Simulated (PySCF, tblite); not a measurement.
# C₈H₂₁ClSSi₂: geometry, infrared bands, NMR shifts and electronic excitations

Aim: predict the infrared bands, NMR shifts and electronic excitations of C₈H₂₁ClSSi₂ (`CCCCS[Si](C)(C)[Si](C)(C)Cl`).

The runs use tblite 0.8.0 and PySCF 2.14.0, with density-fitted response routines of our own; the level of theory stands in each step. All values are computed, except where a source is named. Atoms are numbered from 0 throughout.

**What was measured.**

U. Herzog, Habilitationsschrift, TU Bergakademie Freiberg, 2002/2003 reports, for a solution: 29Si shift of Si5 against TMS -2.7 ppm; 29Si shift of Si8 against TMS 20.2 ppm.

How close the calculation comes is told below.

### Step 1. The starting structure

33 atoms, charge 0, multiplicity 1; geometry from: force field or distance geometry start.

Bonds of the start (Å): C0–C1 1.51, C1–C2 1.54, C2–C3 1.51, C3–S4 1.83, S4–Si5 2.18, Si5–C6 1.91, Si5–C7 1.90, Si5–Si8 2.34, Si8–C9 1.90, Si8–C10 1.90, Si8–Cl11 2.05, C0–H12 1.10, C0–H13 1.09, C0–H14 1.09, C1–H15 1.11, C1–H16 1.08, C2–H17 1.09, C2–H18 1.10, C3–H19 1.10, C3–H20 1.08, C6–H21 1.08, C6–H22 1.10, C6–H23 1.10, C7–H24 1.09, C7–H25 1.08, C7–H26 1.09, C9–H27 1.09, C9–H28 1.09, C9–H29 1.09, C10–H30 1.09 and more.

### Step 2. Geometry optimisation with GFN2-xTB

The job: settings as JSON, then the geometry in Å.

```
{"job": {"kind": "relax", "xc": "GFN2-xTB", "basis": "xTB"}, "charge": 0, "multiplicity": 1}
C     -5.263500     1.324500     0.642300
C     -4.143400     0.335500     0.424500
C     -2.762400     1.007300     0.496200
C     -1.648600     0.018600     0.274800
S     -0.021500     0.843700     0.363200
Si     1.299000    -0.857100     0.019300
C      0.957200    -2.148900     1.383900
C      0.839900    -1.648300    -1.649100
Si     3.476800    -0.011000     0.074900
C      3.806700     1.258000    -1.306800
C      3.931600     0.753200     1.757900
Cl     4.749400    -1.588000    -0.234700
H     -5.185600     1.811200     1.623600
H     -6.231700     0.824500     0.596500
H     -5.252900     2.105500    -0.123100
H     -4.192500    -0.443200     1.214800
H     -4.257600    -0.154000    -0.532800
H     -2.712300     1.778300    -0.276000
H     -2.642900     1.500200     1.467800
H     -1.656900    -0.749100     1.068100
H     -1.737300    -0.456300    -0.689600
H      1.690000    -2.948300     1.349800
H      1.009000    -1.700400     2.391500
H     -0.031700    -2.613600     1.274000
H     -0.142300    -2.123800    -1.613100
H      1.546000    -2.417700    -1.921200
H      0.814300    -0.913000    -2.452000
H      3.144600     2.112700    -1.214400
H      3.652700     0.824300    -2.295300
H      4.835400     1.628800    -1.272900
H      3.854600     0.027300     2.560700
H      3.271100     1.585200     1.999000
H      4.954000     1.129500     1.766400
```

Run with:

```
$ OMP_NUM_THREADS=2 python probes_run.py task.json out
```

The driver reads the jobs from task.json and runs them one after another.

Output:

```text
step      E/eV     max force
  0   -1065.04759    0.990
  1   -1065.07938    0.148
  2   -1065.08103    0.066
  3   -1065.08206    0.055
  4   -1065.08239    0.041
  5   -1065.08266    0.038
  6   -1065.08279    0.025
  7   -1065.08287    0.017
  8   -1065.08292    0.016
  9   -1065.08297    0.022
 10   -1065.08303    0.020
 11   -1065.08309    0.015
 12   -1065.08313    0.015
 13   -1065.08317    0.016
 14   -1065.08322    0.019
 15   -1065.08328    0.020
 16   -1065.08334    0.018
 17   -1065.08339    0.014
 18   -1065.08344    0.019
 19   -1065.08349    0.018
 20   -1065.08354    0.012
 21   -1065.08358    0.013
 22   -1065.08362    0.014
 23   -1065.08366    0.019
 24   -1065.08371    0.017
 25   -1065.08375    0.013
 26   -1065.08377    0.013
 27   -1065.08380    0.013
 28   -1065.08383    0.014
 29   -1065.08387    0.016
 30   -1065.08392    0.019
 31   -1065.08396    0.018
 32   -1065.08401    0.016
 33   -1065.08407    0.017
 34   -1065.08411    0.015
 35   -1065.08416    0.014
 36   -1065.08420    0.014
 37   -1065.08424    0.015
 38   -1065.08428    0.016
 39   -1065.08431    0.011
 40   -1065.08434    0.010
```

Along the way: (not every step is listed)

```
step  energy from step 0 (eV)  largest force (eV/Å)
   0                   0.0000                0.9898
   1                  -0.0318                0.1481
   2                  -0.0334                0.0659
   3                  -0.0345                0.0548
   4                  -0.0348                0.0407
   5                  -0.0351                0.0384
   6                  -0.0352                0.0250
   7                  -0.0353                0.0167
   8                  -0.0353                0.0164
  10                  -0.0354                0.0198
  12                  -0.0355                0.0147
  14                  -0.0356                0.0191
  16                  -0.0358                0.0179
  18                  -0.0359                0.0189
  20                  -0.0360                0.0117
  22                  -0.0360                0.0142
  24                  -0.0361                0.0169
  26                  -0.0362                0.0126
  28                  -0.0362                0.0145
  30                  -0.0363                0.0189
  32                  -0.0364                0.0158
  34                  -0.0365                0.0149
  35                  -0.0366                0.0137
  36                  -0.0366                0.0144
  37                  -0.0367                0.0153
  38                  -0.0367                0.0161
  39                  -0.0367                0.0112
  40                  -0.0368                0.0097
```

Close pairs (by a distance rule), those that changed most:

```
  bond  before (Å)  after (Å)  change (Å)
C1–H15       1.111      1.093      -0.018
C6–H22       1.104      1.087      -0.017
C3–H19       1.104      1.090      -0.014
 C2–C3       1.506      1.519      +0.014
 C0–C1       1.510      1.523      +0.013
C1–H16       1.081      1.093      +0.011
Si5–C7       1.903      1.914      +0.011
C3–H20       1.079      1.090      +0.011
```

The next job starts from the end point, and lists it.

### Step 3. Infrared spectrum with GFN2-xTB

The job: settings as JSON, then the geometry in Å.

```
{"job": {"kind": "ir", "xc": "GFN2-xTB", "basis": "xTB"}, "charge": 0, "multiplicity": 1}
C     -5.276424     1.353086     0.649901
C     -4.153357     0.345494     0.438996
C     -2.779036     1.010005     0.495033
C     -1.664741    -0.000903     0.284166
S     -0.033639     0.828049     0.355182
Si     1.297707    -0.867967     0.022692
C      0.975049    -2.162157     1.394582
C      0.851514    -1.661044    -1.661108
Si     3.460383    -0.006597     0.076226
C      3.807316     1.260963    -1.305086
C      3.931208     0.757648     1.758223
Cl     4.732687    -1.590691    -0.234522
H     -5.179217     1.836143     1.619473
H     -6.243951     0.858290     0.607636
H     -5.249176     2.121668    -0.119258
H     -4.210836    -0.429987     1.206883
H     -4.280791    -0.140378    -0.531410
H     -2.710267     1.783392    -0.272924
H     -2.641375     1.494323     1.464074
H     -1.681728    -0.763521     1.062482
H     -1.752632    -0.475530    -0.692814
H      1.735499    -2.936875     1.367141
H      1.003402    -1.707259     2.381566
H      0.009200    -2.649513     1.283151
H     -0.110507    -2.168096    -1.638321
H      1.600390    -2.396537    -1.939804
H      0.812683    -0.914575    -2.450592
H      3.130141     2.105683    -1.224902
H      3.671382     0.821565    -2.289388
H      4.824057     1.642656    -1.255973
H      3.868851     0.024810     2.557898
H      3.260048     1.574082     2.006208
H      4.945330     1.149248     1.752866
```

Output:

```text
mode    cm-1     km/mol
  1      11.1      1.15
  2      19.5      0.84
  3      21.2      0.96
  4      34.2      0.81
  5      76.6      0.84
  6      78.8      1.58
  7      89.4      0.88
  8     101.0      0.40
  9     107.2      0.58
 10     110.2      0.06
 11     113.9      0.29
 12     119.8      0.13
 13     123.6      0.56
 14     130.1      0.39
 15     149.2      0.53
 16     153.4      3.42
 17     159.4     10.62
 18     168.8      3.83
 19     187.7      0.05
 20     189.3     11.01
 21     220.1     44.63
 22     232.9      0.08
 23     309.1      1.40
 24     369.1      4.06
 25     406.3      4.31
 26     448.0    114.79
 27     494.6      5.60
 28     680.8     53.20
 29     696.5      5.80
 30     724.3     11.07
 31     742.3     30.62
 32     751.5      0.02
 33     769.8      5.46
 34     779.7      3.53
 35     791.4      3.24
 36     796.5     39.16
 37     811.9     62.21
 38     812.8     24.53
 39     818.3    334.33
 40     827.8     43.28
 41     840.0    289.88
 42     845.3     31.46
 43     925.4      0.34
 44     939.6      3.92
 45    1050.0      1.22
 46    1073.7      0.07
 47    1103.7      1.30
 48    1120.2      4.65
 49    1210.7      0.08
 50    1221.8     10.00
 51    1265.6      0.31
 52    1276.3      0.39
 53    1304.1      4.93
 54    1361.4     15.45
 55    1362.4      6.50
 56    1365.1      8.82
 57    1367.2     33.60
 58    1370.0     12.53
 59    1415.8      1.18
 60    1457.3      1.23
 61    1470.5      1.04
 62    1473.6      0.02
 63    1474.9      2.39
 64    1475.7      0.26
 65    1477.5      0.03
 66    1478.3      0.84
 67    1481.4      0.26
 68    1482.4      4.13
 69    1494.9      0.07
 70    1498.3      0.92
 71    1502.5      3.11
 72    1506.0      1.71
 73    2959.9     18.64
 74    2968.6      0.16
 75    2976.1     12.88
 76    2979.5      8.21
 77    2983.8     72.13
 78    2991.7     40.86
 79    3017.2      3.21
 80    3021.3     39.72
 81    3026.2      5.15
 82    3027.6     24.46
 83    3030.2     34.68
 84    3030.6      5.12
 85    3034.2     50.98
 86    3035.1     54.15
 87    3036.5     22.61
 88    3039.0      6.55
 89    3040.2     29.98
 90    3040.7      0.62
 91    3043.9     35.01
 92    3048.2      0.38
 93    3051.1     37.51
```

Which atoms move in the most intense modes:

```csv
cm⁻¹,km/mol,atoms
448,114.8,"Si8 31 %, S4 23 %, Cl11 23 %"
681,53.2,"C7 21 %, Si5 21 %, C6 20 %"
812,62.2,"H30 20 %, H28 20 %, Si8 15 %"
818,334.3,"H24 19 %, H23 19 %"
840,289.9,"H31 16 %, H27 16 %, H28 10 %, H30 10 %"
2984,72.1,"H17 31 %, H18 24 %, H20 15 %, H19 13 %"
3034,51.0,"H14 63 %, H12 21 %"
3035,54.1,"H13 58 %, H12 31 %"
```

### Step 4. Geometry optimisation at PBE0-D3(BJ)/def2-SVP

The job: settings as JSON, then the geometry in Å.

```
{"job": {"xc": "PBE0", "basis": "def2-SVP", "d3": "d3bj", "grid": 1, "shake": 0.01, "kind": "geom"}, "charge": 0, "multiplicity": 1}
C     -5.256010     1.327530     0.654080
C     -4.159030     0.340970     0.436840
C     -2.799240     1.007690     0.486380
C     -1.631510     0.001350     0.280640
S     -0.036450     0.821370     0.344630
Si     1.293800    -0.863150     0.020310
C      0.984630    -2.164160     1.394820
C      0.866970    -1.655590    -1.666160
Si     3.458550    -0.001190     0.095580
C      3.804620     1.258530    -1.295060
C      3.922340     0.754730     1.767050
Cl     4.738490    -1.589780    -0.227820
H     -5.207500     1.846360     1.609880
H     -6.260640     0.861050     0.614640
H     -5.253620     2.110900    -0.119000
H     -4.211360    -0.415930     1.214360
H     -4.278850    -0.129260    -0.533470
H     -2.719530     1.789230    -0.267100
H     -2.643520     1.486490     1.466370
H     -1.706670    -0.756620     1.067400
H     -1.769020    -0.474920    -0.702450
H      1.743070    -2.957220     1.358000
H      1.010500    -1.695690     2.359990
H      0.004220    -2.646230     1.277060
H     -0.094600    -2.180010    -1.634780
H      1.589910    -2.382480    -1.940020
H      0.808960    -0.931760    -2.433770
H      3.137670     2.113220    -1.213520
H      3.674870     0.815170    -2.297390
H      4.816060     1.656360    -1.270580
H      3.862890     0.021600     2.560140
H      3.265800     1.561590     1.988910
H      4.945290     1.161380     1.760440
```

Output:

```text
step   0  E = -1753.44209423  max force = 0.033061
step   1  E = -1753.45305018  max force = 0.005905
step   2  E = -1753.45349633  max force = 0.001737
step   3  E = -1753.45355474  max force = 0.000387
step   4  E = -1753.45356763  max force = 0.000635
step   5  E = -1753.45357760  max force = 0.000797
step   6  E = -1753.45358502  max force = 0.000523
step   7  E = -1753.45359587  max force = 0.000370
optimisation converged
```

Run time: 4.1 min. Hardware: 2 threads of AMD EPYC 9R14, shared host; peak memory 2.4 GiB.

Relaxation path:

```csv
step,energy from step 0 (eV),largest force component (eV/Å)
0,0.0000,1.7001
1,-0.2981,0.3036
2,-0.3103,0.0893
3,-0.3119,0.0199
4,-0.3122,0.0327
5,-0.3125,0.0410
6,-0.3127,0.0269
7,-0.3130,0.0190
```

Distances of close pairs at the start and the end, largest changes first:

```csv
bond,before (Å),after (Å),change (Å)
C7–H26,1.057,1.101,+0.044
Si8–Cl11,2.066,2.109,+0.043
C7–H25,1.061,1.102,+0.041
C10–H31,1.064,1.102,+0.039
C3–S4,1.795,1.833,+0.038
C2–C3,1.555,1.519,-0.036
Si8–C9,1.908,1.872,-0.036
Si5–C6,1.918,1.882,-0.036
```

The end geometry stands in the next job.

```csv
at the end point,value
point group (found at 0.08 Å tolerance),Cs
"rotational constants (GHz, main isotopes)","1.150, 0.208, 0.199"
dipole moment (D),1.94
```

### Step 5. Shielding tensors: PBE0/pcSseg-1

The job: settings as JSON, then the geometry in Å.

```
{"job": {"kind": "nmr", "xc": "PBE0", "basis": "pcSseg-1"}, "charge": 0, "multiplicity": 1}
C     -5.230764     1.539834     0.798450
C     -4.152854     0.493152     0.566328
C     -2.745311     1.075824     0.550910
C     -1.678325     0.019312     0.322389
S     -0.011975     0.782544     0.325740
Si     1.248435    -0.934977    -0.001827
C      1.083276    -2.197739     1.383981
C      0.893600    -1.755789    -1.658221
Si     3.403789    -0.034373    -0.016738
C      3.684047     1.165818    -1.426351
C      3.904788     0.711512     1.625872
Cl     4.608413    -1.731542    -0.355242
H     -5.088353     2.052597     1.763110
H     -6.235571     1.091372     0.804655
H     -5.214448     2.310574     0.011376
H     -4.215049    -0.284397     1.348275
H     -4.340678    -0.027233    -0.389640
H     -2.667331     1.845070    -0.237142
H     -2.543657     1.594262     1.504379
H     -1.724329    -0.747507     1.112133
H     -1.840627    -0.483769    -0.644254
H      1.859658    -2.970429     1.263644
H      1.213459    -1.723196     2.368095
H      0.100744    -2.694699     1.363179
H     -0.087717    -2.255570    -1.662007
H      1.666001    -2.515909    -1.858894
H      0.911164    -1.017088    -2.473772
H      3.007591     2.028468    -1.312741
H      3.474051     0.691107    -2.396238
H      4.722806     1.531172    -1.434480
H      3.817944    -0.027610     2.436196
H      3.242148     1.560059     1.861821
H      4.944275     1.073379     1.595274
```

Method: GIAO PBE0/pcSseg-1 NMR shielding, non-relativistic, gas phase.

Output:

```text
coarse grid: 28208 points
cycle   1  E = -1753.8043655518  dE =  6.334e-01  |g| = 6.699e-01  |ddm| = 5.023e+00
cycle   2  E = -1753.7868841386  dE =  1.748e-02  |g| = 7.294e-01  |ddm| = 1.254e+00
cycle   3  E = -1753.9229527577  dE = -1.361e-01  |g| = 5.019e-02  |ddm| = 6.621e-01
cycle   4  E = -1753.9235135072  dE = -5.607e-04  |g| = 2.801e-02  |ddm| = 1.155e-01
cycle   5  E = -1753.9237219499  dE = -2.084e-04  |g| = 6.861e-03  |ddm| = 4.273e-02
cycle   6  E = -1753.9237327432  dE = -1.079e-05  |g| = 2.319e-03  |ddm| = 8.593e-03
cycle   7  E = -1753.9237339557  dE = -1.213e-06  |g| = 3.667e-04  |ddm| = 2.430e-03
final grid: 249824 points
cycle   8  E = -1753.9948627101  dE = -6.155e-05  |g| = 1.228e-02  |ddm| = 3.798e-02
cycle   9  E = -1753.9948436174  dE =  1.909e-05  |g| = 1.486e-02  |ddm| = 2.371e-02
cycle  10  E = -1753.9949002582  dE = -5.664e-05  |g| = 1.064e-03  |ddm| = 1.399e-02
cycle  11  E = -1753.9949005210  dE = -2.627e-07  |g| = 3.569e-04  |ddm| = 1.812e-03
cycle  12  E = -1753.9949005528  dE = -3.185e-08  |g| = 7.872e-05  |ddm| = 4.258e-04
cycle  13  E = -1753.9949005542  dE = -1.421e-09  |g| = 2.335e-05  |ddm| = 1.148e-04
cycle  14  E = -1753.9949005544  dE = -1.228e-10  |g| = 4.838e-06  |ddm| = 3.357e-05
converged SCF energy = -1753.9949005544

GIAO shielding tensors (ppm)
atom      isotropic    diamagn.    paramagn.     s11        s22        s33       span
  0 C      168.156     239.796     -71.640    156.469    161.557    186.441     29.971
  1 C      157.587     246.998     -89.411    144.727    155.117    172.919     28.192
  2 C      147.256     251.499    -104.243    123.823    142.383    175.561     51.738
  3 C      153.009     258.856    -105.847    131.924    155.019    172.082     40.158
  4 S      640.541    1065.844    -425.303    551.961    573.655    796.006    244.046
  5 Si     353.510     885.122    -531.612    297.551    377.229    385.749     88.198
  6 C      186.965     257.933     -70.969    173.808    187.770    199.316     25.508
  7 C      186.806     258.301     -71.495    173.674    187.703    199.041     25.366
  8 Si     319.237     881.227    -561.990    281.175    322.080    354.457     73.282
  9 C      181.882     256.653     -74.771    172.589    184.087    188.970     16.380
 10 C      181.904     256.265     -74.361    172.617    184.071    189.023     16.405
 11 Cl     962.181    1149.218    -187.036    904.033    981.583   1000.928     96.895
 12 H       30.322      25.545       4.778     25.924     28.749     36.293     10.369
 13 H       30.060      22.323       7.737     25.246     27.137     37.796     12.550
 14 H       30.321      25.792       4.528     25.923     28.737     36.302     10.379
 15 H       30.115      31.177      -1.062     24.640     31.158     34.547      9.906
 16 H       30.107      31.438      -1.331     24.641     31.125     34.555      9.914
 17 H       29.917      35.485      -5.567     24.505     31.762     33.485      8.980
 18 H       29.935      35.332      -5.397     24.500     31.816     33.490      8.991
 19 H       29.111      38.352      -9.242     21.738     31.833     33.761     12.023
 20 H       29.093      38.615      -9.522     21.749     31.790     33.741     11.992
 21 H       30.779      31.518      -0.739     25.553     29.457     37.329     11.776
 22 H       31.170      34.168      -2.998     27.469     28.398     37.644     10.174
 23 H       30.688      34.473      -3.786     25.691     29.400     36.972     11.281
 24 H       30.690      34.734      -4.044     25.693     29.393     36.983     11.289
 25 H       30.763      31.843      -1.080     25.525     29.471     37.294     11.770
 26 H       31.166      34.812      -3.646     27.464     28.442     37.591     10.127
 27 H       30.985      34.654      -3.669     25.979     29.772     37.204     11.225
 28 H       30.763      32.308      -1.545     26.542     29.312     36.434      9.892
 29 H       30.683      26.789       3.894     26.161     27.874     38.015     11.854
 30 H       30.760      31.610      -0.850     26.533     29.297     36.450      9.916
 31 H       30.985      34.297      -3.312     26.000     29.727     37.227     11.227
 32 H       30.683      26.467       4.215     26.163     27.879     38.006     11.843
```

It took 91 s on 2 threads of AMD EPYC 9R14, shared host; peak memory 2.6 GiB.

The references, computed at this level on geometries of the same kind, shield at (ppm): 1H TMS 31.27, 13C TMS 184.4, 29Si TMS 352.0, 33S CS2 496, 35Cl HCl 943. Their shielding less the atom's gives the shift. The references are single molecules in the gas phase. Atoms listed in one row are averaged.

```csv
atoms,environment,σ (ppm),δ (ppm),δ scaled to CDCl3,measured
C2,sp3 CH2,147.3,37.2,35.6,–
C3,sp3 CH2 bonded to S,153.0,31.4,26.4,–
C1,sp3 CH2,157.6,26.8,25.5,–
C0,methyl carbon,168.2,16.3,15.3,–
"C9, C10",methyl carbon bonded to Si,181.9,2.5,1.9,–
"C6, C7",methyl carbon bonded to Si,186.9,-2.5,-2.9,–
"H19, H20",hydrogen on an sp3 CH2 bonded to S,29.10,2.17,2.27,–
"H17, H18",hydrogen on an sp3 CH2,29.93,1.34,1.49,–
"H15, H16",hydrogen on an sp3 CH2,30.11,1.16,1.31,–
"H12, H13, H14",hydrogen on a methyl carbon,30.23,1.03,1.19,–
"H27, H28, H29, H30, H31, H32",hydrogen on a methyl carbon bonded to Si,30.81,0.46,0.65,–
"H21, H22, H23, H24, H25, H26",hydrogen on a methyl carbon bonded to Si,30.88,0.39,0.59,–
S4,"sulfur bonded to C, Si",641,-145,–,–
Si8,"silicon bonded to 2 C, Cl, Si",319.2,32.8,–,20.2
Si5,"silicon bonded to 2 C, S, Si",353.5,-1.5,–,-2.7
Cl11,chlorine bonded to Si,962,-19,–,–
```

The scaled column applies a straight-line fit of computed shieldings to shifts measured in CDCl3, with any fitted terms for Cl, Br or S neighbours (root-mean-square error 0.21 ppm for H, 2.0 ppm for C).

Sources of the measured values: solution; U. Herzog, Habilitationsschrift, TU Bergakademie Freiberg, 2002/2003, against TMS.

Charges from the same density, by scheme (e):

```csv
atoms,Mulliken,IAO,Hirshfeld,ESP fit
C0,-0.27,-0.41,-0.11,-0.30
C1,-0.28,-0.24,-0.06,0.06
C2,-0.22,-0.24,-0.07,0.06
C3,-0.37,-0.31,-0.07,-0.08
S4,-0.28,-0.21,-0.11,-0.47
Si5,0.54,0.70,0.27,0.55
"C6, C7",-0.60,-0.71,-0.21,-0.57
Si8,0.67,0.83,0.31,0.73
"C9, C10",-0.61,-0.71,-0.21,-0.81
Cl11,-0.37,-0.36,-0.16,-0.30
```

Mayer bond orders: C0–C1 1.07, C1–C2 1.03, C2–C3 1.03, C3–S4 1.00, S4–Si5 0.98, Si5–C6 0.97, Si5–C7 0.97, Si5–Si8 0.90, Si8–C9 0.98, Si8–C10 0.98, Si8–Cl11 0.90.

The fields below are evaluated on a grid from the run's orbitals.

Frontier orbitals at PBE0/pcSseg-1, with the share of their density that lies nearest to each atom:

```
orbital  energy (eV)                      lies on
   HOMO        -6.73                      S4 76 %
   LUMO         0.05  Si8 21 %; S4 15 %; Si5 11 %
```

ELF in a plane through or near 9 of the atoms.

Ten even steps from '0' (0.00) to '9' (1.00):
```
0000000000000000000000000000
0000000000000000000000000000
0000000000000000000000000000
0000000000000000000000000000
0000000000000120000000000000
0000000000000552000000000000
0000000011003895023103410000
0000000232104536046315531000
0000000221414276244654288100
0000243375957519494929799500
0000488813921856763525499200
0001586354675304630363056000
0000587350210202420131000000
0000278850133100000000000000
0000036620000000000000000000
0000012200000000000000000000
0000000000000000000000000000
0000000000000000000000000000
0000000000000000000000000000
0000000000000000000000000000
```
The map spans 17.9 Å across and 10.2 Å up, centred on the molecule. Atoms in the plane (x, y in Å): C0 (5.4, 0.8), C1 (4.2, -0.1), C2 (2.9, 0.7), C3 (1.7, -0.2), S4 (0.1, 0.8), Si5 (-1.4, -0.8), Si8 (-3.4, 0.4), Cl11 (-4.8, -1.1), H13 (6.4, 0.2).

On the surface of density 0.002 e/bohr³ the electrostatic potential runs, from the 1st to the 99th percentile, from -0.91 V near S4 to 0.82 V near H24.

[end of part 1 of 2]
